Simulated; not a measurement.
# BaTiO3: interstitial N

What does interstitial N do to the electrons of BaTiO3 (Pm-3m host)? The defect is relaxed in a supercell and its densities are compared with the perfect crystal's.

Computed with an electronic-structure code (DFT PBE, scalar-relativistic, plane waves, PAW, unless a step's input says otherwise).

## 1. The system as given

It takes space group Pm-3m (No. 221, cubic). The conventional cell has a = 4.006 Å, b = 4.006 Å, c = 4.006 Å, α = 90.00°, β = 90.00°, γ = 90.00°. Ba (site symmetry m-3m) is surrounded by 12 O at 2.83 Å. Ti (site symmetry m-3m) has 6 O at 2.00 Å in its first shell of neighbours. O (site symmetry 4/mmm) has 2 Ti at 2.00 Å and 4 Ba at 2.83 Å in its first shell of neighbours.

As a file:

```xyz
40
Lattice="8.0120 0.0000 0.0000 0.0000 8.0120 0.0000 0.0000 0.0000 8.0120" Properties=species:S:1:pos:R:3 pbc="T T T"
Ba    2.0030    2.0030    2.0030
Ba    2.0030    2.0030    6.0090
Ba    2.0030    6.0090    2.0030
Ba    2.0030    6.0090    6.0090
Ba    6.0090    2.0030    2.0030
Ba    6.0090    2.0030    6.0090
Ba    6.0090    6.0090    2.0030
Ba    6.0090    6.0090    6.0090
Ti    0.0000    0.0000    0.0000
Ti    0.0000    0.0000    4.0060
Ti    0.0000    4.0060    0.0000
Ti    0.0000    4.0060    4.0060
Ti    4.0060    0.0000    0.0000
Ti    4.0060    0.0000    4.0060
Ti    4.0060    4.0060    0.0000
Ti    4.0060    4.0060    4.0060
O     2.0030    0.0000    0.0000
O     2.0030    0.0000    4.0060
O     2.0030    4.0060    0.0000
O     2.0030    4.0060    4.0060
O     6.0090    0.0000    0.0000
O     6.0090    0.0000    4.0060
O     6.0090    4.0060    0.0000
O     6.0090    4.0060    4.0060
O     0.0000    2.0030    0.0000
O     0.0000    2.0030    4.0060
O     0.0000    6.0090    0.0000
O     0.0000    6.0090    4.0060
O     4.0060    2.0030    0.0000
O     4.0060    2.0030    4.0060
O     4.0060    6.0090    0.0000
O     4.0060    6.0090    4.0060
O     0.0000    0.0000    2.0030
O     0.0000    0.0000    6.0090
O     0.0000    4.0060    2.0030
O     0.0000    4.0060    6.0090
O     4.0060    0.0000    2.0030
O     4.0060    0.0000    6.0090
O     4.0060    4.0060    2.0030
O     4.0060    4.0060    6.0090
```

The runs take a perfect supercell of 40 atoms; the defect goes to fractional position (0.500, 0.250, 0.250).

## 2. The perfect supercell

File input.yaml:

```yaml
crystal:
  lattice:
    - [8.012, 0.0, 0.0]
    - [0.0, 8.012, 0.0]
    - [0.0, 0.0, 8.012]
  atoms:
    - { symbol: Ba, position: [0.25, 0.25, 0.25] }
    - { symbol: Ba, position: [0.25, 0.25, 0.75] }
    - { symbol: Ba, position: [0.25, 0.75, 0.25] }
    - { symbol: Ba, position: [0.25, 0.75, 0.75] }
    - { symbol: Ba, position: [0.75, 0.25, 0.25] }
    - { symbol: Ba, position: [0.75, 0.25, 0.75] }
    - { symbol: Ba, position: [0.75, 0.75, 0.25] }
    - { symbol: Ba, position: [0.75, 0.75, 0.75] }
    - { symbol: Ti, position: [0.0, 0.0, 0.0] }
    - { symbol: Ti, position: [0.0, 0.0, 0.5] }
    - { symbol: Ti, position: [0.0, 0.5, 0.0] }
    - { symbol: Ti, position: [0.0, 0.5, 0.5] }
    - { symbol: Ti, position: [0.5, 0.0, 0.0] }
    - { symbol: Ti, position: [0.5, 0.0, 0.5] }
    - { symbol: Ti, position: [0.5, 0.5, 0.0] }
    - { symbol: Ti, position: [0.5, 0.5, 0.5] }
    - { symbol: O, position: [0.25, 0.0, 0.0] }
    - { symbol: O, position: [0.25, 0.0, 0.5] }
    - { symbol: O, position: [0.25, 0.5, 0.0] }
    - { symbol: O, position: [0.25, 0.5, 0.5] }
    - { symbol: O, position: [0.75, 0.0, 0.0] }
    - { symbol: O, position: [0.75, 0.0, 0.5] }
    - { symbol: O, position: [0.75, 0.5, 0.0] }
    - { symbol: O, position: [0.75, 0.5, 0.5] }
    - { symbol: O, position: [0.0, 0.25, 0.0] }
    - { symbol: O, position: [0.0, 0.25, 0.5] }
    - { symbol: O, position: [0.0, 0.75, 0.0] }
    - { symbol: O, position: [0.0, 0.75, 0.5] }
    - { symbol: O, position: [0.5, 0.25, 0.0] }
    - { symbol: O, position: [0.5, 0.25, 0.5] }
    - { symbol: O, position: [0.5, 0.75, 0.0] }
    - { symbol: O, position: [0.5, 0.75, 0.5] }
    - { symbol: O, position: [0.0, 0.0, 0.25] }
    - { symbol: O, position: [0.0, 0.0, 0.75] }
    - { symbol: O, position: [0.0, 0.5, 0.25] }
    - { symbol: O, position: [0.0, 0.5, 0.75] }
    - { symbol: O, position: [0.5, 0.0, 0.25] }
    - { symbol: O, position: [0.5, 0.0, 0.75] }
    - { symbol: O, position: [0.5, 0.5, 0.25] }
    - { symbol: O, position: [0.5, 0.5, 0.75] }
basis:
  ecutwfc: 420
  fft_grid_basis: typed
kpoints:
  mp_grid: { grid: [2, 2, 2] }
hamiltonian:
  xc: pbe
  pseudopotentials: { kind: paw }
scf:
  occupations: { method: gaussian, width: 0.05 }
output:
  forces: true
  stress: false
  eigenvalues: true
  bader: false
  write_density: true
  volumetric_format: npy
```

Run with:

```
> dft run input.yaml --threads 4 --pin off --max-ram 10240MiB --backend cpu --events-out ev --progress --plain --runs-dir out
```

The program printed, shortened:

```text
Warning: RAYON_NUM_THREADS=4 ignored (pool sized by the plan → 4); use --threads N
[...]
Pseudopotentials: kind: paw
Pseudopotential: Ba, paw, valence charge 10, recommended cutoff 420 eV (normal), Ba.paw
Pseudopotential: Ti, paw, valence charge 12, recommended cutoff 420 eV (normal), Ti.paw
Pseudopotential: O, paw, valence charge 6, recommended cutoff 420 eV (normal), O.paw
Functional definition: PBE
[...]
Crystal: 40 atoms, lattice volume = 514.307 Å³
Basis set: ecut = 420 eV, 10059 PW (Γ), exchange–correlation on 108×108×108 points (8 copies of the dense FFT grid, shifted against one another)
Bands: 200, of which v1, the nominal top of the filled ones, is band 160 counted from 1 (159 counted from 0)
[...]
SCF iter   6: F=-81276.372169 eV  HF=-81276.372169 eV  |F-HF|=2.04e-8  |Δ(HF+E_count)|=   2.77e-7  Δρ=5.45e-6  dr2=5.06e-8  ethr=3.13e-11  ⟨swp⟩=8.8  Hψ=3180  notcnv=0
[...]
SCF converged after 6 iterations
Free energy (F): -81276.372169 eV
[...]
E sigma→0 (E₀):  -81276.372169 eV
Fermi energy:    11.164126 eV
[...]
--- Forces (eV/Å), atoms counted from 1 ---
  atom   1  Ba     0.00000000    -0.00000000    -0.00000000
  atom   2  Ba     0.00000000    -0.00000000     0.00000000
  atom   3  Ba     0.00000000    -0.00000000     0.00000000
  atom   4  Ba     0.00000000    -0.00000000     0.00000000
  atom   5  Ba     0.00000000    -0.00000000    -0.00000000
  atom   6  Ba     0.00000000    -0.00000000    -0.00000000
  atom   7  Ba     0.00000000    -0.00000000     0.00000000
  atom   8  Ba     0.00000000    -0.00000000    -0.00000000
[...]
--- Band table (eV) ---
[...]
```

Run time: 7 s. Hardware: 4 threads of Intel Xeon Platinum 8259CL at 2.50GHz (Skylake/Cascade Lake), shared host; peak memory 2.2 GiB.

## 3. Relaxing the defect cell

Atoms within 3.2 Å of the site are nudged at random by about 0.03 Å, and the nearest get small starting moments, so that symmetry and spin can break.

Changes to input.yaml since step 2:

```diff
@@ -6,3 +6,3 @@
   atoms:
-    - { symbol: Ba, position: [0.25, 0.25, 0.25] }
+    - { symbol: Ba, position: [0.2485521094, 0.2527065164, 0.2489693426], spin: 0.5 }
     - { symbol: Ba, position: [0.25, 0.25, 0.75] }
@@ -10,3 +10,3 @@
     - { symbol: Ba, position: [0.25, 0.75, 0.75] }
-    - { symbol: Ba, position: [0.75, 0.25, 0.25] }
+    - { symbol: Ba, position: [0.7526332874, 0.2494095157, 0.2487141082], spin: 0.5 }
     - { symbol: Ba, position: [0.75, 0.25, 0.75] }
@@ -18,6 +18,6 @@
     - { symbol: Ti, position: [0.0, 0.5, 0.5] }
-    - { symbol: Ti, position: [0.5, 0.0, 0.0] }
-    - { symbol: Ti, position: [0.5, 0.0, 0.5] }
-    - { symbol: Ti, position: [0.5, 0.5, 0.0] }
-    - { symbol: Ti, position: [0.5, 0.5, 0.5] }
+    - { symbol: Ti, position: [0.5055736804, -0.000815311, 0.0058311129] }
+    - { symbol: Ti, position: [0.4984015817, 0.0060229719, 0.4961818353] }
+    - { symbol: Ti, position: [0.496085613, 0.4933905708, -0.0056986498] }
+    - { symbol: Ti, position: [0.5011798797, 0.4921832781, 0.5019404714] }
     - { symbol: O, position: [0.25, 0.0, 0.0] }
@@ -34,4 +34,4 @@
     - { symbol: O, position: [0.0, 0.75, 0.5] }
-    - { symbol: O, position: [0.5, 0.25, 0.0] }
-    - { symbol: O, position: [0.5, 0.25, 0.5] }
+    - { symbol: O, position: [0.4954339694, 0.2511264591, 0.0008137141], spin: 0.5 }
+    - { symbol: O, position: [0.508899201, 0.2542708542, 0.4962924376], spin: 0.5 }
     - { symbol: O, position: [0.5, 0.75, 0.0] }
@@ -42,6 +42,9 @@
     - { symbol: O, position: [0.0, 0.5, 0.75] }
-    - { symbol: O, position: [0.5, 0.0, 0.25] }
+    - { symbol: O, position: [0.5025347455, 0.0036228839, 0.2506194226], spin: 0.5 }
     - { symbol: O, position: [0.5, 0.0, 0.75] }
-    - { symbol: O, position: [0.5, 0.5, 0.25] }
+    - { symbol: O, position: [0.504543829, 0.4955827183, 0.2455256378], spin: 0.5 }
     - { symbol: O, position: [0.5, 0.5, 0.75] }
+    - { symbol: "N", position: [0.5032771883, 0.2516055095, 0.2501159457], spin: 0.5 }
+magnetization:
+  spin_polarized: true
 basis:
@@ -59,5 +62,10 @@
   stress: false
-  eigenvalues: true
+  eigenvalues: false
   bader: false
-  write_density: true
+  write_density: false
   volumetric_format: npy
+  populations: true
+relax:
+  adjacent_minimum: "off"
+  max_steps: 30
+  f_tol: 0.05
```

Run with:

```
> dft run input.yaml --threads 4 --pin off --max-ram 10240MiB --backend cpu --events-out ev --progress --plain --runs-dir out
```

The program printed:

```text
settings of this run that can trade accuracy for cost: output.eigenvalues: false. Do not mix this run's numbers with those of runs without the same settings; the input reference describes each key
Warning: RAYON_NUM_THREADS=4 ignored (pool sized by the plan → 4); use --threads N
Engine: dft, x86_64-unknown-linux-gnu
[... 4 set-up lines as earlier in the session ...]
Pseudopotential: N, paw, valence charge 5, recommended cutoff 420 eV (normal), N.paw
[... 1 set-up line as earlier in the session ...]
  parameter kappa = 0.804
  parameter beta = 0.06672455060314922
  exchange = pbe_x(kappa = kappa, mu = beta*pi^2/3)
  correlation = pbe_c(beta = beta)
Crystal: 41 atoms, lattice volume = 514.307 Å³
Basis set: ecut = 420 eV, 10059 PW (Γ), exchange–correlation on 108×108×108 points (8 copies of the dense FFT grid, shifted against one another)
Bands: 206, of which v1, the nominal top of the filled ones, is band 163 counted from 1 (162 counted from 0)
Symmetry: 1 space group operations
Space group: P1 (ITA 1), of the structure as read, at distance tolerance 8.0e-5 Å
Magnetic group: BNS 1.1 (UNI 1), of the structure as read, at distance tolerance 8.0e-5 Å
k-points: 8
Non-local potential: Ba, projectors of the file, l = 0: 3, l = 1: 2, l = 2: 2, l = 3: 2
Non-local potential: Ti, projectors of the file, l = 0: 3, l = 1: 2, l = 2: 3, l = 3: 1
Non-local potential: O, projectors of the file, l = 0: 2, l = 1: 2, l = 2: 1
Non-local potential: N, projectors of the file, l = 0: 2, l = 1: 2, l = 2: 1
PAW form: soft (Blöchl's): semilocal exchange-correlation on the pseudo side does not see the compensation charge
PAW one-centre angular grid: Ba, 194 points (default); XC on 64 Gauss nodes
PAW one-centre angular grid: Ti, 590 points (default); XC on 64 Gauss nodes
PAW one-centre angular grid: O, 110 points (default); XC on 64 Gauss nodes
PAW one-centre angular grid: N, 110 points (default); XC on 64 Gauss nodes
Initial density: superposition of atomic densities (chi_scale 0.1, normalization cell, long waves kept (reshape's long-wave potential 0.07 eV rms))
Starting moments: Σ|m| = 3.5 μB on 7 of 41 sites
Initial wavefunctions: pseudopotential atomic-orbital guess
Functional: x = pbe(κ = 0.804, μ = 0.2195149727645171), c = pbe(β = 0.06672455060314922)
SCF iter   1: F=—  HF=-81649.355060 eV  |F-HF|=—  |Δ(HF+E_count)|=         —  Δρ=3.90e-2 (↑3.90e-2 ↓2.96e-2)  dr2=2.87e1  dr2_m=7.51e-1  M=0.043 μB ∫|m|=0.717 μB  β_m=0.30  ethr=3.10e-3  ⟨swp⟩=5.7  Hψ=13635  notcnv=0  defer=70
Mixer restart at iter 1: flushing history
preconditioner: auto → Resta (q_TF=auto, 2.527 Å⁻¹)  ε∞=6.0  [insulator: Δε(μ)=0.071 eV  Ē_g=11.461 eV  σ=0.050 eV  W_gap=0.68  n_scr=146 (ndim 8)  ℏωp=25.6 eV  f_vac=0.000  D(μ)=5.73/eV (n_scr^D=26)  ε∞_Penn≈6.0]
spin=Collinear: Resta preconditioning applied to the charge; magnetization (m = ρ↑ − ρ↓) channel mixes plain (no charge-response kernel on spin).
SCF iter   2: F=—  HF=-81645.381775 eV  |F-HF|=—  |Δ(HF+E_count)|=    3.97e0  Δρ=2.41e-2 (↑2.41e-2 ↓2.13e-2)  dr2=1.07e1  dr2_m=4.24e-1  M=0.038 μB ∫|m|=0.532 μB  β_m=0.52  ethr=3.10e-3  ⟨swp⟩=3.0  Hψ=5145  notcnv=0  defer=595
SCF iter   3: F=—  HF=-81647.435535 eV  |F-HF|=—  |Δ(HF+E_count)|=    2.05e0  Δρ=1.37e-2 (↑1.16e-2 ↓1.37e-2)  dr2=4.93e0  dr2_m=5.66e-2  M=0.327 μB ∫|m|=0.445 μB  β_m=0.53  ethr=3.10e-3  ⟨swp⟩=3.0  Hψ=5604  notcnv=0  defer=568
SCF iter   4: F=—  HF=-81648.241401 eV  |F-HF|=—  |Δ(HF+E_count)|=   8.06e-1  Δρ=5.97e-3 (↑5.92e-3 ↓5.97e-3)  dr2=1.02e0  dr2_m=1.97e-2  M=0.348 μB ∫|m|=0.409 μB  β_m=0.58  ethr=1.52e-3  ⟨swp⟩=3.0  Hψ=4970  notcnv=0  defer=561
SCF iter   5: F=—  HF=-81648.470712 eV  |F-HF|=—  |Δ(HF+E_count)|=   2.29e-1  Δρ=3.64e-3 (↑3.64e-3 ↓3.63e-3)  dr2=2.83e-1  dr2_m=1.13e-2  M=0.477 μB ∫|m|=0.522 μB  β_m=0.59  ethr=3.14e-4  ⟨swp⟩=3.3  Hψ=5707  notcnv=0  defer=564
[... 125 lines left out ...]
    - { symbol: Ti, position: [-0.006498481295716291, -0.012665339060142977, 0.5131562673023373] }
    - { symbol: Ti, position: [-0.011222150847380341, 0.48403167809693676, 0.01139100445736567] }
    - { symbol: Ti, position: [-0.010517026304136198, 0.4839962275042242, 0.5116578933737111] }
    - { symbol: Ti, position: [0.4906309941416188, -0.014955450220691011, 0.0064664086139155355] }
    - { symbol: Ti, position: [0.49124589680203384, 0.0009161849060965979, 0.5096607552075757] }
    - { symbol: Ti, position: [0.4904761850938162, 0.4782139103102266, -0.0051757813612612474] }
    - { symbol: Ti, position: [0.4891971416154582, 0.500388794908717, 0.519620233154646] }
    - { symbol: O, position: [0.2517177877007137, -0.0032056647112971375, -0.0030724905677679106] }
    - { symbol: O, position: [0.2534110119094116, -0.00823832302214486, 0.49746683563190575] }
    - { symbol: O, position: [0.25878714858939583, 0.49193737679207516, -0.0005205771747245421] }
    - { symbol: O, position: [0.2573822559220249, 0.4933124422380382, 0.5004783439783935] }
    - { symbol: O, position: [0.759509503111005, -0.004425511600276712, -0.0032286602935790837] }
    - { symbol: O, position: [0.7588719962890338, -0.007294019242052323, 0.49828949365830155] }
    - { symbol: O, position: [0.7550939712899944, 0.4942359327734839, 0.0029810610895335266] }
    - { symbol: O, position: [0.7578349107075588, 0.492548666046872, 0.49911056097151635] }
    - { symbol: O, position: [0.002436698265549538, 0.2497167769160863, -0.0023122622101009694] }
    - { symbol: O, position: [0.0039541103762080355, 0.24675215778416795, 0.49923723578552315] }
    - { symbol: O, position: [0.0032592188620516305, 0.7485691578628876, -0.0013426195766806483] }
    - { symbol: O, position: [0.0033220724663580842, 0.748732640921361, 0.4996565352710246] }
    - { symbol: O, position: [0.5037145009405136, 0.23748226799434807, -0.012457399471841286] }
    - { symbol: O, position: [0.5032115532453003, 0.2340552862552413, 0.5022965208007041] }
    - { symbol: O, position: [0.5015157793313668, 0.7602479714066603, -0.03573889554188464] }
    - { symbol: O, position: [0.5049667648782716, 0.7335488692358201, 0.5079609049450192] }
    - { symbol: O, position: [0.0026658639194261447, -0.0015282651714977336, 0.24403978462999537] }
    - { symbol: O, position: [0.003531475947196093, -0.0036767748579939656, 0.746349905466594] }
    - { symbol: O, position: [0.004620875000894802, 0.4946342438557002, 0.2456206267046236] }
    - { symbol: O, position: [0.0030964484643850668, 0.495278662016104, 0.7456980892646186] }
    - { symbol: O, position: [0.5031889623914786, -0.014090274165858813, 0.24339742960338684] }
    - { symbol: O, position: [0.5030034855254046, -0.0034244574591023066, 0.7385577244326136] }
    - { symbol: O, position: [0.4997671601272644, 0.599878033197842, 0.20375829157074957] }
    - { symbol: O, position: [0.5060138659034857, 0.4830423567186837, 0.7523974337384606] }
    - { symbol: N, position: [0.504675632803308, 0.4475467975551092, 0.2641708730902458] }
--- Löwdin populations: 41 sites ---
  site symbol       q [e]    m [muB]
     0     Ba      8.2213     0.0071
     1     Ba      8.2210     0.0001
     2     Ba      8.2210     0.0033
     3     Ba      8.2218     0.0004
     4     Ba      8.2190     0.0091
     5     Ba      8.2214     0.0000
     6     Ba      8.2209     0.0030
     7     Ba      8.2226     0.0003
     8     Ti     10.8187     0.0019
     9     Ti     10.8202     0.0002
    10     Ti     10.8066     0.0007
    11     Ti     10.8090     0.0034
    12     Ti     10.8182     0.0002
    13     Ti     10.8193    -0.0005
    14     Ti     10.8544    -0.0159
    15     Ti     10.8341    -0.0062
    16      O      6.8887     0.0011
    17      O      6.8873     0.0003
    18      O      6.8524     0.0068
    19      O      6.8488     0.0380
    20      O      6.8730     0.0009
    21      O      6.8816     0.0004
    22      O      6.8557     0.0024
    23      O      6.8438     0.0197
    24      O      6.8661     0.0011
    25      O      6.8746     0.0000
    26      O      6.8907     0.0005
    27      O      6.8999     0.0015
    28      O      6.8829     0.0003
    29      O      6.8577     0.0000
    30      O      6.8463     0.0042
    31      O      6.8586     0.0005
    32      O      6.9179     0.0092
    33      O      6.8523     0.0002
    34      O      6.8678     0.0009
    35      O      6.8629     0.0044
    36      O      6.8925     0.0003
    37      O      6.8355     0.0001
    38      O      6.3749     0.2496
    39      O      6.8076    -0.0016
    40      N      5.4294     0.6253
  spilling = 0.008928 (of n_electrons = 325.000000)
settings of this run that can trade accuracy for cost: output.eigenvalues: false. Do not mix this run's numbers with those of runs without the same settings; the input reference describes each key
```

Wall time 31 min (4 threads of Intel Xeon Platinum 8259CL at 2.50GHz (Skylake/Cascade Lake), shared host); peak memory 5.6 GiB.

| step | energy from step 1 (eV) | largest force component (eV/Å) |
| --- | --- | --- |
| 1 | 0.000 | 10.049 |
| 2 | -2.829 | 3.648 |
| 3 | -3.572 | 1.220 |
| 4 | -3.933 | 1.710 |
| 5 | -4.314 | 1.311 |
| 6 | -4.492 | 3.641 |
| 7 | -5.066 | 1.356 |
| 8 | -5.723 | 1.899 |
| 9 | -6.288 | 2.584 |
| 10 | -6.612 | 2.221 |
| 11 | -6.836 | 0.622 |
| 12 | -6.910 | 0.459 |
| 13 | -7.041 | 0.456 |
| 14 | -7.115 | 0.542 |
| 15 | -7.147 | 0.341 |
| 16 | -7.220 | 0.537 |
| 17 | -7.247 | 0.285 |
| 18 | -7.252 | 0.901 |
| 19 | -7.274 | 0.292 |
| 20 | -7.287 | 0.140 |
| 21 | -7.292 | 0.185 |
| 22 | -7.296 | 0.035 |
| 23 | -7.296 | 0.035 |

(Part 1 of 3 ends here.)
